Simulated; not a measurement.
# Al4NF: a trial structure relaxed, part 3 of 3

Aim: relax a trial structure of Al4NF and see where it ends.

DFT PBE, scalar-relativistic, plane waves, PAW. The steps go on from the part before.

### Step 5. Spin check on a coarse mesh

input.yaml reads:

```yaml
crystal:
  lattice:
    - [0.0, 3.6774250144, 3.6774250144]
    - [3.6774250144, 0.0, 3.6774250144]
    - [3.6774250144, 3.6774250144, 0.0]
  atoms:
    - { symbol: Al, position: [0.6255716288, 0.6255716288, 0.1232851137] }
    - { symbol: Al, position: [0.6255716288, 0.1232851137, 0.6255716288] }
    - { symbol: Al, position: [0.1232851137, 0.6255716288, 0.6255716288] }
    - { symbol: Al, position: [0.6255716288, 0.6255716288, 0.6255716288] }
    - { symbol: "N", position: [0.0, 0.0, 0.0], spin: 1.0 }
    - { symbol: F, position: [0.25, 0.25, 0.25], spin: 1.0 }
basis:
  ecutwfc: 420
kpoints:
  mp_grid: { grid: [4, 4, 4] }
hamiltonian:
  xc: pbe
scf:
  occupations: { method: gaussian, width: 0.1 }
  lower_state_search: "off"
output:
  forces: true
  stress: true
  eigenvalues: true
  populations: true
magnetization:
  spin_polarized: true
```

Run with:

```bash
> dft run input.yaml --threads 1 --pin off --max-ram 2560MiB --backend cpu --events-out ev --progress --plain --runs-dir out
```

Log, cut to the lines that bear on the results:

```text
[...]
SCF converged after 21 iterations
Magnetization: 1.1349 μB (12.5675 up, 11.4325 down)
Absolute magnetization: 1.2635 μB (∫|ρ↑−ρ↓|, with the PAW one-centre terms)
Spin contamination: 0.1312 ħ² per cell (⟨S²⟩ above its minimum at these occupations)
[...]
--- Löwdin populations: 6 sites ---
  site symbol       q [e]    m [muB]
     0     Al      2.6712     0.0014
     1     Al      2.6712     0.0014
     2     Al      2.6712     0.0014
     3     Al      2.6712     0.0014
     4      N      5.4581     1.1321
     5      F      7.5366    -0.0105
  spilling = 0.013358 (of n_electrons = 24.000000)
```

Run time: 15 s. Hardware: 1 thread of Intel Xeon at 2.50GHz (Skylake/Cascade Lake), shared host; peak memory 0.34 GiB.

By site:

```tsv
atom	moment in the atom's sphere (μB)	Löwdin electrons
Al1	0.02	2.67
Al2	0.02	2.67
Al3	0.02	2.67
Al4	0.02	2.67
N5	1.04	5.46
F6	-0.01	7.54
```

The Löwdin counts miss 0.32 of the 24 electrons, which the atomic orbitals do not span, so they are no charges.

The same cell is solved with trial moments on F and N. The largest site moment that stays is 1.04 μB and the cell's total 1.13 μB. The workflow keeps spin only above 0.25 μB on a site, so spin is kept from here on.

### Step 6. Final relaxation

The end of the coarse run is made exact in the group found at a tolerance of 0.06 Å and reduced to its primitive cell.

input.yaml reads:

```yaml
crystal:
  lattice:
    - [0.0, 3.6774250144, 3.6774250144]
    - [3.6774250144, 0.0, 3.6774250144]
    - [3.6774250144, 3.6774250144, 0.0]
  atoms:
    - { symbol: Al, position: [0.6255716288, 0.6255716288, 0.1232851137] }
    - { symbol: Al, position: [0.6255716288, 0.1232851137, 0.6255716288] }
    - { symbol: Al, position: [0.1232851137, 0.6255716288, 0.6255716288] }
    - { symbol: Al, position: [0.6255716288, 0.6255716288, 0.6255716288] }
    - { symbol: "N", position: [0.0, 0.0, 0.0], spin: 1.14 }
    - { symbol: F, position: [0.25, 0.25, 0.25] }
basis:
  ecutwfc: 420
kpoints:
  mp_grid: { grid: [10, 10, 10] }
hamiltonian:
  xc: pbe
scf:
  occupations: { method: gaussian, width: 0.1 }
output:
  forces: true
  stress: true
  eigenvalues: true
  populations: true
  write_density: true
  write_potential: true
  elf: true
  volumetric_format: npy
magnetization:
  spin_polarized: true
relax:
  adjacent_minimum: "off"
  f_tol: 0.01
  max_steps: 80
  cell: { stress_tol: 0.05 }
```

Run with:

```bash
> dft run input.yaml --threads 1 --pin off --max-ram 2560MiB --backend cpu --events-out ev --progress --plain --runs-dir out
```

Log, cut to the lines that bear on the results:

```text
Warning: RAYON_NUM_THREADS=1 ignored (pool sized by the plan → 1); use --threads N
[...]
[... 5 set-up lines as earlier in the session ...]
[...]
Crystal: 6 atoms, lattice volume = 99.463 Å³
Basis set: ecut = 420 eV, 1917 PW (Γ), exchange–correlation on 72×72×72 points (8 copies of the dense FFT grid, shifted against one another)
[...]
WARN: the starting moments were not kept: the SCF closed with an absolute magnetisation of 8.3e-6 μB, where they sum to 1.14 μB in size (1 site). That is at most 0.1 of that sum. Measured as dr2_m measures the in/out step, that magnetisation stands 1.8e-11 eV from none, at or under the [...]
    - { symbol: Al, position: [0.12350240558692582, 0.6254991981376913, 0.6254991981376912] }
    - { symbol: Al, position: [0.6254991981376913, 0.6254991981376913, 0.6254991981376913] }
    - { symbol: N, position: [-7.370658089177068e-21, -7.37065808918166e-21, 7.370664551525494e-21] }
    - { symbol: F, position: [0.24999999999999994, 0.24999999999999994, 0.24999999999999994] }
--- Löwdin populations: 6 sites ---
  site symbol       q [e]    m [muB]
     0     Al      2.6610     0.0000
     1     Al      2.6610     0.0000
     2     Al      2.6610     0.0000
     3     Al      2.6610     0.0000
     4      N      5.4950    -0.0000
     5      F      7.5311     0.0000
  spilling = 0.013745 (of n_electrons = 24.000000)
```

Wall time 3.3 min (1 thread of Intel Xeon at 2.50GHz (Skylake/Cascade Lake), shared host); peak memory 0.48 GiB.

Relaxation path:

```
step  energy from step 1 (eV/cell)  largest force component (eV/Å)  pressure (GPa)  volume (Å³)
   1                        0.0000                          0.0159            0.03        99.46
   2                        0.0000                          0.0010            0.00        99.49
   3                       -0.0001                          0.0010            0.00        99.49
```

Step 1 is the start. Step 3 repeats the geometry before it on a plane-wave basis chosen anew for that cell, so its energy need not be comparable with the rows above.

Lengths and angles in the start's conventional setting:

|  | before | after | change |
| --- | --- | --- | --- |
| a (Å) | 7.355 | 7.356 | 0.0 % |
| b (Å) | 7.355 | 7.356 | 0.0 % |
| c (Å) | 7.355 | 7.356 | 0.0 % |
| volume (Å³/atom) | 16.58 | 16.58 | 0.0 % |
| shortest distance (Å) | 2.588 | 2.590 | +0.1 % |
| space group (0.01 Å) | F-43m | F-43m | same |

Forces and stress were held to the start's 24 operations: a distortion of lower symmetry was not tested.

By site:

```tsv
atom	Löwdin electrons
Al1	2.66
Al2	2.66
Al3	2.66
Al4	2.66
N5	5.50
F6	7.53
```

The Löwdin counts miss 0.33 of the 24 electrons, which the atomic orbitals do not span, so they are no charges.

The maps below are laid out on this run's own conventional cell (a, b, c = 7.356, 7.356, 7.356 Å).

Density in a lattice plane of the grid's cell (edges 7.36 and 7.36 Å, at 0.126 of the third edge), which holds Al.

Values in e/Å³, 12 rows by 12 columns:
```
0.21 0.11 0.05 0.07 0.10 0.15 0.23 0.11 0.10 0.18 0.12 0.15
0.09 0.05 0.08 0.16 0.11 0.10 0.17 0.10 0.11 0.23 0.17 0.12
0.11 0.07 0.17 0.38 0.16 0.07 0.11 0.18 0.23 0.27 0.23 0.18
0.17 0.10 0.11 0.17 0.08 0.05 0.09 0.12 0.17 0.23 0.11 0.10
0.23 0.15 0.10 0.07 0.05 0.11 0.21 0.15 0.12 0.18 0.10 0.11
0.27 0.23 0.17 0.11 0.09 0.21 0.41 0.21 0.09 0.11 0.17 0.23
0.23 0.11 0.10 0.18 0.12 0.15 0.21 0.11 0.05 0.07 0.10 0.15
0.17 0.10 0.11 0.23 0.17 0.12 0.09 0.05 0.08 0.16 0.11 0.10
0.11 0.18 0.23 0.27 0.23 0.18 0.11 0.07 0.17 0.38 0.16 0.07
0.09 0.12 0.17 0.23 0.11 0.10 0.17 0.10 0.11 0.17 0.08 0.05
0.21 0.15 0.12 0.18 0.10 0.11 0.23 0.15 0.10 0.07 0.05 0.11
0.41 0.21 0.09 0.11 0.17 0.23 0.27 0.23 0.17 0.11 0.09 0.21
```
Columns run along the first of these edges and rows up along the second, over one cell in 12 and 12 even steps from the bottom left corner. Atoms in the plane (fractional): Al at (0.37, 0.13), Al at (0.87, 0.63), Al at (0.13, 0.37), Al at (0.63, 0.87).

ELF in the same plane.

Values, 12 rows by 12 columns:
```
0.46 0.22 0.04 0.07 0.20 0.48 0.71 0.08 0.09 0.57 0.30 0.30
0.16 0.04 0.10 0.27 0.12 0.20 0.57 0.09 0.09 0.67 0.50 0.30
0.38 0.07 0.27 0.55 0.27 0.07 0.38 0.57 0.67 0.75 0.67 0.57
0.57 0.20 0.12 0.27 0.10 0.04 0.16 0.30 0.50 0.67 0.09 0.09
0.71 0.48 0.20 0.07 0.04 0.22 0.46 0.29 0.30 0.57 0.09 0.08
0.77 0.71 0.57 0.38 0.16 0.46 0.70 0.46 0.16 0.38 0.57 0.71
0.71 0.08 0.09 0.57 0.30 0.30 0.46 0.22 0.04 0.07 0.20 0.48
0.57 0.09 0.09 0.67 0.50 0.30 0.16 0.04 0.10 0.27 0.12 0.20
0.38 0.57 0.67 0.75 0.67 0.57 0.38 0.07 0.27 0.55 0.27 0.07
0.16 0.30 0.50 0.67 0.09 0.09 0.57 0.20 0.12 0.27 0.10 0.04
0.46 0.29 0.30 0.57 0.09 0.08 0.71 0.48 0.20 0.07 0.04 0.22
0.70 0.46 0.16 0.38 0.57 0.71 0.77 0.71 0.57 0.38 0.16 0.46
```
Columns run along the first of these edges and rows up along the second, over one cell in 12 and 12 even steps from the bottom left corner. Atoms in the plane (fractional): Al at (0.37, 0.13), Al at (0.87, 0.63), Al at (0.13, 0.37), Al at (0.63, 0.87).

Both are smooth fields of the valence electrons: close to the nuclei they are not physical.

The highest ELF values outside the cores: 0.84 in the shell around N, 0.7 Å from N; 0.81 in the shell around F, 0.6 Å from F; 0.79 on the Al–Al line, 1.1 Å from Al.

### Step 7. Changed: ecutwfc 200 eV, mp_grid.shift [0.5, 0.5, 0.5], xc r2scan

input.yaml reads:

```yaml
crystal:
  lattice:
    - [0.0, 3.677814174, 3.677814174]
    - [3.677814174, 0.0, 3.677814174]
    - [3.677814174, 3.677814174, 0.0]
  atoms:
    - { symbol: Al, position: [0.6254991981, 0.6254991981, 0.1235024056] }
    - { symbol: Al, position: [0.6254991981, 0.1235024056, 0.6254991981] }
    - { symbol: Al, position: [0.1235024056, 0.6254991981, 0.6254991981] }
    - { symbol: Al, position: [0.6254991981, 0.6254991981, 0.6254991981] }
    - { symbol: "N", position: [0.0, 0.0, 0.0], spin: 1.14 }
    - { symbol: F, position: [0.25, 0.25, 0.25] }
basis:
  ecutwfc: "200 eV"
kpoints:
  mp_grid: { grid: [10, 10, 10], shift: [0.5, 0.5, 0.5] }
hamiltonian:
  xc: r2scan
scf:
  occupations: { method: gaussian, width: 0.1 }
output:
  forces: true
  eigenvalues: true
  stress: true
magnetization:
  spin_polarized: true
```

Run with:

```bash
> dft run input.yaml --threads 1 --pin off --max-ram 2560MiB --backend cpu --events-out ev --progress --plain --runs-dir out
```

Log:

```text
Warning: basis.ecutwfc = 200 eV is below the records' recommended 500 eV, and the density's cutoff is lower with it unless basis.ecutrho_ratio is high enough to keep the records' density cutoff: compare with a run at a higher cutoff
Warning: crystal.symmetry: narrowed to the stabiliser of the k-point mesh — unitary ops 24 → 6; excluded 18 operations that carry a point of the 10×10×10 mesh (shift [0.5, 0.5, 0.5]) off the mesh (the run samples exactly the mesh kpoints.mp_grid names, as under crystal.symmetry.detect: false, and its converged state has the mesh's symmetry, not the crystal's; ε∞, the Born charges and the force constants of a linear response (`dielectric:` by the response, `phonons.method: dfpt`) are averaged over those of the crystal's operations that the state keeps within a tolerance, where `mesh_tensors`, `unaveraged_element` or `gamma_mean_max_change_ev_ang2` stands beside them; a row that `dielectric.field_direction` solves alone is averaged likewise, with nothing beside; a Γ-centred mesh of equal divisions is mapped onto itself by every operation and keeps the whole group, as does a half-shifted one under kpoints.further_shifts: images)
Warning: RAYON_NUM_THREADS=1 ignored (pool sized by the plan → 1); use --threads N
[... 2 set-up lines as earlier in the session ...]
Pseudopotential: Al, paw, valence charge 3, recommended cutoff 500 eV (meta_gga), Al.paw
Pseudopotential: N, paw, valence charge 5, recommended cutoff 500 eV (meta_gga), N.paw
Pseudopotential: F, paw, valence charge 7, recommended cutoff 500 eV (meta_gga), F.paw
Functional definition: r2SCAN
  parameter k0 = 0.174
  parameter k1 = 0.065
  parameter a1 = 4.9479
  exchange = r2scan_x(k0 = k0, k1 = k1, a1 = a1)
  correlation = r2scan_c
Crystal: 6 atoms, lattice volume = 99.495 Å³
Basis set: ecut = 200 eV, 609 PW (Γ), exchange–correlation on 96×96×96 points (64 copies of the dense FFT grid, shifted against one another)
Bands: 19, of which v1, the nominal top of the filled ones, is band 12 counted from 1 (11 counted from 0)
Symmetry: 6 space group operations
k-points: 110 of 1000 (time reversal used)
[... 4 set-up lines as earlier in the session ...]
PAW frozen core: Al, regenerated for the run's functional (the file was generated under x = pbe(κ = 0.804, μ = 0.2195149727645171), c = pbe(β = 0.06672455060314922))
PAW frozen core: N, regenerated for the run's functional (the file was generated under x = pbe(κ = 0.804, μ = 0.2195149727645171), c = pbe(β = 0.06672455060314922))
PAW frozen core: F, regenerated for the run's functional (the file was generated under x = pbe(κ = 0.804, μ = 0.2195149727645171), c = pbe(β = 0.06672455060314922))
PAW one-centre angular grid: Al, 302 points (default); XC on 160 Gauss nodes
PAW one-centre angular grid: N, 302 points (default); XC on 160 Gauss nodes
PAW one-centre angular grid: F, 302 points (default); XC on 160 Gauss nodes
Starting moments: Σ|m| = 1.14 μB on 1 of 6 sites
[... 1 set-up line as earlier in the session ...]
Functional: x = r2scan, c = r2scan; τ floored in thin density (d = 2e-4 eV/Å³)
SCF iter   1: F=—  HF=-3352.825956 eV  |F-HF|=—  |Δ(HF+E_count)|=         —  Δρ=2.02e-1 (↑2.02e-1 ↓2.01e-1)  dr2=2.15e2  dr2_τ=1.74e0  dr2_m=3.18e-2  M=0.847 μB ∫|m|=1.092 μB  β_m=0.30  ethr=3.10e-3  ⟨swp⟩=7.0  Hψ=24131  notcnv=0
preconditioner: auto → Kerker (q_TF=auto, 2.153 Å⁻¹)  [metal: Δε(μ)=0.003 eV  Ē_g=7.500 eV  σ=0.100 eV  W_gap=0.02  n_scr=14 (ndim 8)  ℏωp=17.5 eV  f_vac=0.000  D(μ)=3.30/eV (n_scr^D=26)]
spin=Collinear: Kerker preconditioning applied to the charge; magnetization (m = ρ↑ − ρ↓) channel mixes plain (no charge-response kernel on spin).
SCF iter   2: F=—  HF=-3335.414176 eV  |F-HF|=—  |Δ(HF+E_count)|=    1.74e1  Δρ=5.08e-2 (↑5.08e-2 ↓4.59e-2)  dr2=1.18e1  dr2_τ=1.24e0  dr2_m=2.15e-2  M=0.830 μB ∫|m|=1.152 μB  β_m=0.30  ethr=3.10e-3  ⟨swp⟩=4.1  Hψ=14713  notcnv=0  defer=330  κ⁻¹=1.0e0(r=1)
spin-set hold released at iteration 2 (site moments show no strong build): the magnetisation degrees of freedom join the quasi-Newton model from the next iteration; the mixer history was kept
SCF iter   3: F=—  HF=-3334.625999 eV  |F-HF|=—  |Δ(HF+E_count)|=   7.88e-1  Δρ=2.49e-2 (↑2.46e-2 ↓2.49e-2)  dr2=2.51e0  dr2_τ=6.16e-2  dr2_m=4.61e-3  M=0.900 μB ∫|m|=1.220 μB  β_m=1.20  ethr=3.10e-3  ⟨swp⟩=2.1  Hψ=9795  notcnv=0  defer=346  κ⁻¹=1.7e-2(r=2)
SCF iter   4: F=—  HF=-3334.421176 eV  |F-HF|=—  |Δ(HF+E_count)|=   2.05e-1  Δρ=1.58e-2 (↑1.53e-2 ↓1.58e-2)  dr2=9.53e-1  dr2_τ=2.11e-2  dr2_m=2.54e-3  M=0.909 μB ∫|m|=1.356 μB  β_m=1.20  ethr=3.10e-3  ⟨swp⟩=2.8  Hψ=8519  notcnv=0  defer=342  κ⁻¹=6.3e-4(r=3)
SCF iter   5: F=—  HF=-3334.382594 eV  |F-HF|=—  |Δ(HF+E_count)|=   3.86e-2  Δρ=8.10e-3 (↑8.03e-3 ↓8.10e-3)  dr2=2.14e-1  dr2_τ=5.28e-3  dr2_m=2.14e-4  M=0.939 μB ∫|m|=1.505 μB  β_m=1.20  ethr=3.10e-3  ⟨swp⟩=2.9  Hψ=6953  notcnv=0  defer=342  κ⁻¹=2.5e-4(r=4)
SCF iter   6: F=—  HF=-3334.391959 eV  |F-HF|=—  |Δ(HF+E_count)|=   9.36e-3  Δρ=6.09e-3 (↑6.05e-3 ↓6.09e-3)  dr2=1.25e-1  dr2_τ=2.99e-3  dr2_m=4.82e-4  M=0.957 μB ∫|m|=1.628 μB  β_m=1.20  ethr=8.92e-4  ⟨swp⟩=2.8  Hψ=9553  notcnv=0  defer=345  κ⁻¹=2.7e-5(r=5)
SCF iter   7: F=—  HF=-3334.376791 eV  |F-HF|=—  |Δ(HF+E_count)|=   1.52e-2  Δρ=1.85e-3 (↑1.30e-3 ↓1.85e-3)  dr2=1.10e-2  dr2_τ=3.56e-4  dr2_m=1.47e-4  M=0.943 μB ∫|m|=1.584 μB  β_m=1.20  ethr=5.20e-4  ⟨swp⟩=2.4  Hψ=6055  notcnv=0  defer=345  κ⁻¹=4.6e-6(r=6)
SCF iter   8: F=—  HF=-3334.377827 eV  |F-HF|=—  |Δ(HF+E_count)|=   1.04e-3  Δρ=1.09e-3 (↑1.09e-3 ↓1.04e-3)  dr2=4.48e-3  dr2_τ=1.87e-4  dr2_m=2.04e-5  M=0.944 μB ∫|m|=1.577 μB  β_m=1.20  ethr=4.57e-5  ⟨swp⟩=1.1  Hψ=4977  notcnv=0  defer=345  κ⁻¹=1.2e-6(r=7)
SCF iter   9: F=—  HF=-3334.379020 eV  |F-HF|=—  |Δ(HF+E_count)|=   1.19e-3  Δρ=5.61e-4 (↑4.87e-4 ↓5.61e-4)  dr2=1.28e-3  dr2_τ=3.84e-5  dr2_m=6.56e-6  M=0.940 μB ∫|m|=1.566 μB  β_m=1.20  ethr=1.87e-5  ⟨swp⟩=1.4  Hψ=4552  notcnv=0  defer=345  κ⁻¹=5.3e-7(r=8)
SCF iter  10: F=—  HF=-3334.379354 eV  |F-HF|=—  |Δ(HF+E_count)|=   3.34e-4  Δρ=2.04e-4 (↑1.99e-4 ↓2.04e-4)  dr2=2.76e-4  dr2_τ=2.58e-6  dr2_m=9.79e-7  M=0.936 μB ∫|m|=1.558 μB  β_m=1.20  ethr=5.34e-6  ⟨swp⟩=2.1  Hψ=5952  notcnv=0  defer=345  κ⁻¹=3.1e-6(r=8)
SCF iter  11: F=—  HF=-3334.379330 eV  |F-HF|=—  |Δ(HF+E_count)|=   2.46e-5  Δρ=1.12e-4 (↑1.12e-4 ↓1.11e-4)  dr2=6.65e-5  dr2_τ=1.20e-6  dr2_m=5.78e-7  M=0.936 μB ∫|m|=1.555 μB  β_m=1.20  ethr=1.15e-6  ⟨swp⟩=1.0  Hψ=4253  notcnv=0  defer=345  κ⁻¹=5.6e-6(r=8)
SCF iter  12: F=—  HF=-3334.379332 eV  |F-HF|=—  |Δ(HF+E_count)|=   2.13e-6  Δρ=7.21e-5 (↑7.21e-5 ↓3.79e-5)  dr2=7.77e-6  dr2_τ=3.82e-7  dr2_m=6.81e-7  M=0.936 μB ∫|m|=1.551 μB  β_m=1.20  ethr=2.77e-7  ⟨swp⟩=2.4  Hψ=6261  notcnv=0  defer=345  κ⁻¹=2.1e-6(r=8)
SCF iter  13: F=—  HF=-3334.379336 eV  |F-HF|=—  |Δ(HF+E_count)|=   3.97e-6  Δρ=1.73e-5 (↑1.59e-5 ↓1.73e-5)  dr2=1.24e-6  dr2_τ=2.50e-8  dr2_m=4.79e-8  M=0.936 μB ∫|m|=1.551 μB  β_m=1.20  ethr=3.24e-8  ⟨swp⟩=2.1  Hψ=6589  notcnv=0  defer=345  κ⁻¹=1.2e-6(r=8)
SCF iter  14: F=—  HF=-3334.379336 eV  |F-HF|=—  |Δ(HF+E_count)|=   6.80e-7  Δρ=1.12e-5 (↑1.08e-5 ↓1.12e-5)  dr2=5.43e-7  dr2_τ=8.38e-9  dr2_m=3.75e-9  M=0.935 μB ∫|m|=1.550 μB  β_m=1.20  ethr=5.19e-9  ⟨swp⟩=2.4  Hψ=6125  notcnv=0  defer=345  κ⁻¹=7.9e-7(r=8)
SCF iter  15: F=—  HF=-3334.379337 eV  |F-HF|=—  |Δ(HF+E_count)|=   6.62e-7  Δρ=8.51e-6 (↑4.87e-6 ↓8.51e-6)  dr2=1.20e-7  dr2_τ=4.00e-9  dr2_m=1.30e-8  M=0.935 μB ∫|m|=1.550 μB  β_m=1.20  ethr=2.26e-9  ⟨swp⟩=2.0  Hψ=6386  notcnv=0  defer=345  κ⁻¹=4.0e-6(r=8)
SCF iter  16: F=—  HF=-3334.379337 eV  |F-HF|=—  |Δ(HF+E_count)|=   1.05e-7  Δρ=3.54e-6 (↑2.76e-6 ↓3.54e-6)  dr2=2.37e-8  dr2_τ=9.72e-10  dr2_m=3.96e-9  M=0.935 μB ∫|m|=1.550 μB  β_m=1.20  ethr=4.17e-10  ⟨swp⟩=9.5  Hψ=17201  notcnv=0  κ⁻¹=8.8e-6(r=8)
SCF iter  17: F=-3334.379337 eV  HF=-3334.379337 eV  |F-HF|=8.22e-9  |Δ(HF+E_count)|=   1.02e-8  Δρ=2.02e-6 (↑1.82e-6 ↓2.02e-6)  dr2=1.15e-8  dr2_τ=3.28e-10  dr2_m=3.65e-10  M=0.935 μB ∫|m|=1.550 μB  ethr=9.89e-11  ⟨swp⟩=3.0  Hψ=10175  notcnv=0
SCF 1 converged in 17 iterations: F = -3334.379337 eV  dr2 = 1.15e-8
this state was not tested for a lower state beside it, because the mixer in use, unlike msr1, does not test its closes by its own steps (another_mixer; see scf.mixing.algorithm and scf.lower_state_search)
SCF converged after 17 iterations
Magnetization: 0.9353 μB (12.4677 up, 11.5323 down)
Absolute magnetization: 1.5444 μB (∫|ρ↑−ρ↓|, with the PAW one-centre terms)
Spin contamination: 0.2830 ħ² per cell (⟨S²⟩ above its minimum at these occupations)
Per-site moments (μB) at R_I (Å): [(-0.01126204790531502, 1.0684664083112188), (-0.011262047905314983, 1.0684664083112188), (-0.0112620479053149, 1.0684664083112188), (-0.013116387385842853, 1.0684664083112188), (1.1894704845281647, 1.257457461606665), (-0.03462572780550522, 1.2583708372229871)]
Free energy (F): -3334.379337 eV
Harris-Foulkes:  -3334.379337 eV  (|F-HF|=8.22e-9)
Internal energy: -3334.369152 eV  (E = F + TS)
E sigma→0 (E₀):  -3334.374244 eV
Entropy (-TS):   -0.010186 eV (-1.698 meV/atom)
Fermi energy:    5.154772 eV
--- Per-component energies (eV) ---
  E_band       = -30.514051
  E_kinetic    = 440.648277
  E_local      = -918.236504  (includes V_loc(G=0)·N_el)
  E_nonlocal   = 130.760331
  E_hartree    = 355.302977
  E_xc         = -287.400087
  E_vxc        = -329.273838  (∫ρ·V_xc dr)
  E_paw        = -2209.882310  (= ΣΔE_a)
  E_vpaw       = -85.240528  (= ΣTr[D̂ρ^β])
  E_aug_tail   = 0.030295  (compensation charges beyond the density's cutoff)
  E_vtau       = 20.193118  (kinetic-family band-sum trace: ∫τ·v_τ [+ j·A + Jᵃ·Aᵃ] dr)
  E_ewald      = -845.290741
  E_core_change = -0.301388  (= ΣΔE_core)
  E_smearing   = -0.010186  (= −TS)
  E_closure    = -0.000000  (closes the sum)
  Σ components = -3334.379337   (vs F -3334.379337, Δ=0.00e0)
--- Forces (eV/Å), atoms counted from 1 ---
  atom   1  Al     0.07184961     0.07184961    -0.07313381
  atom   2  Al     0.07184961    -0.07313381     0.07184961
  atom   3  Al    -0.07313381     0.07184961     0.07184961
  atom   4  Al    -0.07200986    -0.07200986    -0.07200986
  atom   5  N      0.00267931     0.00267931     0.00267931
  atom   6  F     -0.00123782    -0.00123782    -0.00123782
  max |Σ_I F_I| component: 2.95e-6 eV/Å
--- Stress (GPa, compression-positive) ---
        2.183184       0.050917       0.050917
        0.050917       2.183184       0.050917
        0.050917       0.050917       2.183184
  P = ⅓ Tr σ = 2.1832 GPa (21.832 kbar)
--- Band table (eV; the first three rows and the last of 220) ---
  k-point 0 ↑: bands = ["-19.5805", "-10.3106", "-4.1363", "0.6175", "1.1418", "1.2069", "1.2069", "2.0331", "2.0331", "2.0403", "4.1711", "4.1711", "4.2956", "6.1833", "6.2359", "6.2359", "7.0860", "7.0860", "10.0133"]
  k-point 1 ↑: bands = ["-19.5944", "-10.3025", "-4.1067", "0.3061", "0.9592", "1.0320", "1.1962", "2.0465", "2.0586", "2.1516", "3.9641", "4.2791", "4.6183", "5.9413", "6.1855", "6.3464", "7.3111", "7.4880", "10.3943"]
  k-point 2 ↑: bands = ["-19.5974", "-10.2852", "-4.0362", "-0.3054", "0.8877", "0.9641", "1.1231", "2.0433", "2.0948", "2.3829", "3.8111", "4.1721", "4.8150", "6.2035", "6.2442", "6.5790", "7.9416", "8.1197", "11.1353"]
  k-point 109 ↓: bands = ["-19.6646", "-7.9444", "-3.8468", "-1.5157", "0.9534", "0.9651", "1.3204", "2.3962", "2.4152", "2.8121", "4.5024", "4.7666", "5.5459", "7.2524", "7.3798", "8.5891", "9.7629", "9.9836", "11.0708"]
```

Wall time 79 s (1 thread of Intel Xeon at 2.50GHz (Skylake/Cascade Lake), shared host); peak memory 0.49 GiB.

```tsv
run	ending	energy change	pressure (GPa)	gap (eV)	abs. moment (μB)	force (eV/Å)	cycles	time
step 6	converged	-	0.0	0.00	0.00	0.00	-	3.3 min
variant	converged	not comparable	2.2	0.00	1.54	0.13	17	79 s
```

A change of functional puts the total energy on another scale; the pressure goes from 0.0 to 2.2 GPa, the absolute moment goes from 0.00 to 1.54 μB and the largest force goes from 0.00 to 0.13 eV/Å. The cutoff and k-point mesh changed too. The cutoff is under what these potentials recommend, as the log warns, so basis error is mixed in.

### Step 8. What came out

This closing draws on all 3 parts. Changes of volume or cell count from the first structure of part 1.

| quantity | value |
| --- | --- |
| symmetry at the end (tolerance 0.05 Å) | space group F-43m (No. 216) |
| conventional cell | a = 7.356 Å, b = 7.356 Å, c = 7.356 Å, α = 90.00°, β = 90.00°, γ = 90.00° |
| volume | 16.58 Å³/atom |
| energy over the elements (uncorrected; H, N, O, F and Cl as molecules) | +0.72 eV/atom |
| gap on the mesh | none (metal) |

What this shows: The space group F-43m (No. 216) is kept, and the volume per atom grows by 21.8 % from the first guess. The formation energy is positive, so the separate elements lie lower. No finished test with a distortion of lower symmetry is shown, so the end may be a saddle point. Other magnetic orders were not searched.
